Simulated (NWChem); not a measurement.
# HF/def2-TZVPP run of CuF (fluorocopper)

Aim: the energy change on altering one bond length of CuF (fluorocopper) at HF/def2-TZVPP, from 2 runs. 

The results are computed with NWChem 7.3.0.

8 further runs of the same task are left out: 2 that didn't finish, 6 set aside as unsound or not needed. Runs told in other sessions of the task aren't counted.

**Experimental background.**

From NIST CCCBDB, for the gas: dipole moment 5.77 D.

The results are compared with them further down.

## 1. The structure to begin with

CuF: 2 atoms, total charge 0, spin state singlet. As SMILES, `[F][Cu]`. The shape is that of a PBE0-D4/def2-TZVP optimisation.

Bond lengths: F1–Cu2 1.765 Å.

## 2. Energy and forces at HF/def2-TZVPP

The input, geom.nw:

```
start geom
title "CuF gradient"
memory total 2200 mb
charge 0
geometry units au noautosym nocenter noautoz
   F    1.41920322  -0.50822294   0.71257793
   Cu  -1.41920322   0.50822294  -0.71257793
end
basis spherical bse
   * library def2-TZVPP
end
scf
   singlet
   rhf
   thresh 1e-08
   maxiter 80
   print medium
end
task scf gradient
```

Command:

```sh
$ nwchem geom.nw > geom.out
```

Standard output (excerpt; [...] marks lines left out):

```text
[...]
  functions       =    95
[...]
  wavefunction    = RHF
[...]
         Total SCF energy =  -1738.417570201614
      One-electron energy =  -2586.645707597392
      Two-electron energy =    769.962192553929
 Nuclear repulsion energy =     78.265944841849
        Time for solution =     30.5s
[...]
                         RHF ENERGY GRADIENTS
    atom               coordinates                        gradient
                 x          y          z           x          y          z
   1 F       1.419203  -0.508223   0.712578   -0.018721   0.006704  -0.009400
   2 Cu     -1.419203   0.508223  -0.712578    0.018721  -0.006704   0.009400
[...]
```

It took 36 s on 1 thread of Intel Xeon 6975P-C (Granite Rapids), shared host; peak memory 0.12 GiB.

## 3. The distorted shape: the energy at HF/def2-TZVPP

The input, run.py:

```python
from ase import Atoms
from ase.calculators.nwchem import NWChem

mol = Atoms('FCu', positions=[
    [1.501988, -0.537869, 0.754144],
    [-0.751010, 0.268940, -0.377080],
])

calc = NWChem(
    label='m1',
    theory='scf',
    memory='2200 mb',
    basis='def2-TZVPP',
    basispar='spherical bse',
    scf={'nopen': '0', 'rhf': None, 'thresh': '1e-08', 'maxiter': '80', 'print': 'low'},
    task='energy',
)
mol.calc = calc

print(f"energy = {mol.get_potential_energy():.6f} eV")
```

Command:

```sh
$ export ASE_NWCHEM_COMMAND="nwchem PREFIX.nwi > PREFIX.nwo"
$ python run.py
```

Standard output:

```text
energy = -47302.946491 eV
```

The calculator wrote m1.nwi:

```
title "m1"

permanent_dir m1

scratch_dir m1

start m1

geometry units angstrom nocenter noautosym noautoz
  F  1.5019880000000001e+00 -5.3786900000000004e-01 7.5414400000000004e-01
  Cu -7.5100999999999996e-01 2.6894000000000001e-01 -3.7708000000000003e-01
end

memory 2200 mb

basis spherical bse noprint
   * library def2-TZVPP
end

scf
  nopen 0
  rhf
  thresh 1e-08
  maxiter 80
  print low
end

task scf energy
```

m1.nwo (excerpt; [...] marks lines left out):

```text
[...]
  functions       =    95
[...]
  wavefunction    = RHF
[...]
         Total SCF energy =  -1738.351234599786
      One-electron energy =  -2533.416746585274
      Two-electron energy =    742.887473818236
 Nuclear repulsion energy =     52.178038167251
        Time for solution =     26.8s
 Task  times  cpu:       27.4s     wall:       27.4s
[...]
```

Run time: 29 s. Hardware: 1 thread of Intel Xeon 6975P-C (Granite Rapids), shared host; peak memory 0.11 GiB.

## 4. Outcome

Level: HF/def2-TZVPP.

| quantity | value |
| --- | --- |
| first shape: total energy | -1738.41757 Eh |
| first shape: dipole moment | 6.38 D |
| first shape: HOMO energy | -11.91 eV |
| first shape: LUMO energy | -0.05 eV |
| first shape: HOMO–LUMO gap | 11.87 eV |
| first shape: largest force on an atom | 1.131 eV/Å |
| distorted shape: total energy | -1738.35123 Eh |
| energy change with the F1–Cu2 bond stretched from 1.765 to 2.647 Å | 1.805 eV |

What this shows: With the F1–Cu2 bond stretched from 1.765 to 2.647 Å the energy rises by 1.81 eV (174 kJ/mol). The first shape isn't relaxed at this level, so the change isn't measured from a minimum. A restricted reference can't describe the breaking bond well at this length. The largest force (first shape) is 1.13 eV/Å: the shape isn't a stationary point for this species at this level. Experiment gives 5.77 D for the dipole moment (NIST CCCBDB), so the computed value is 0.61 D (10 %) too high.
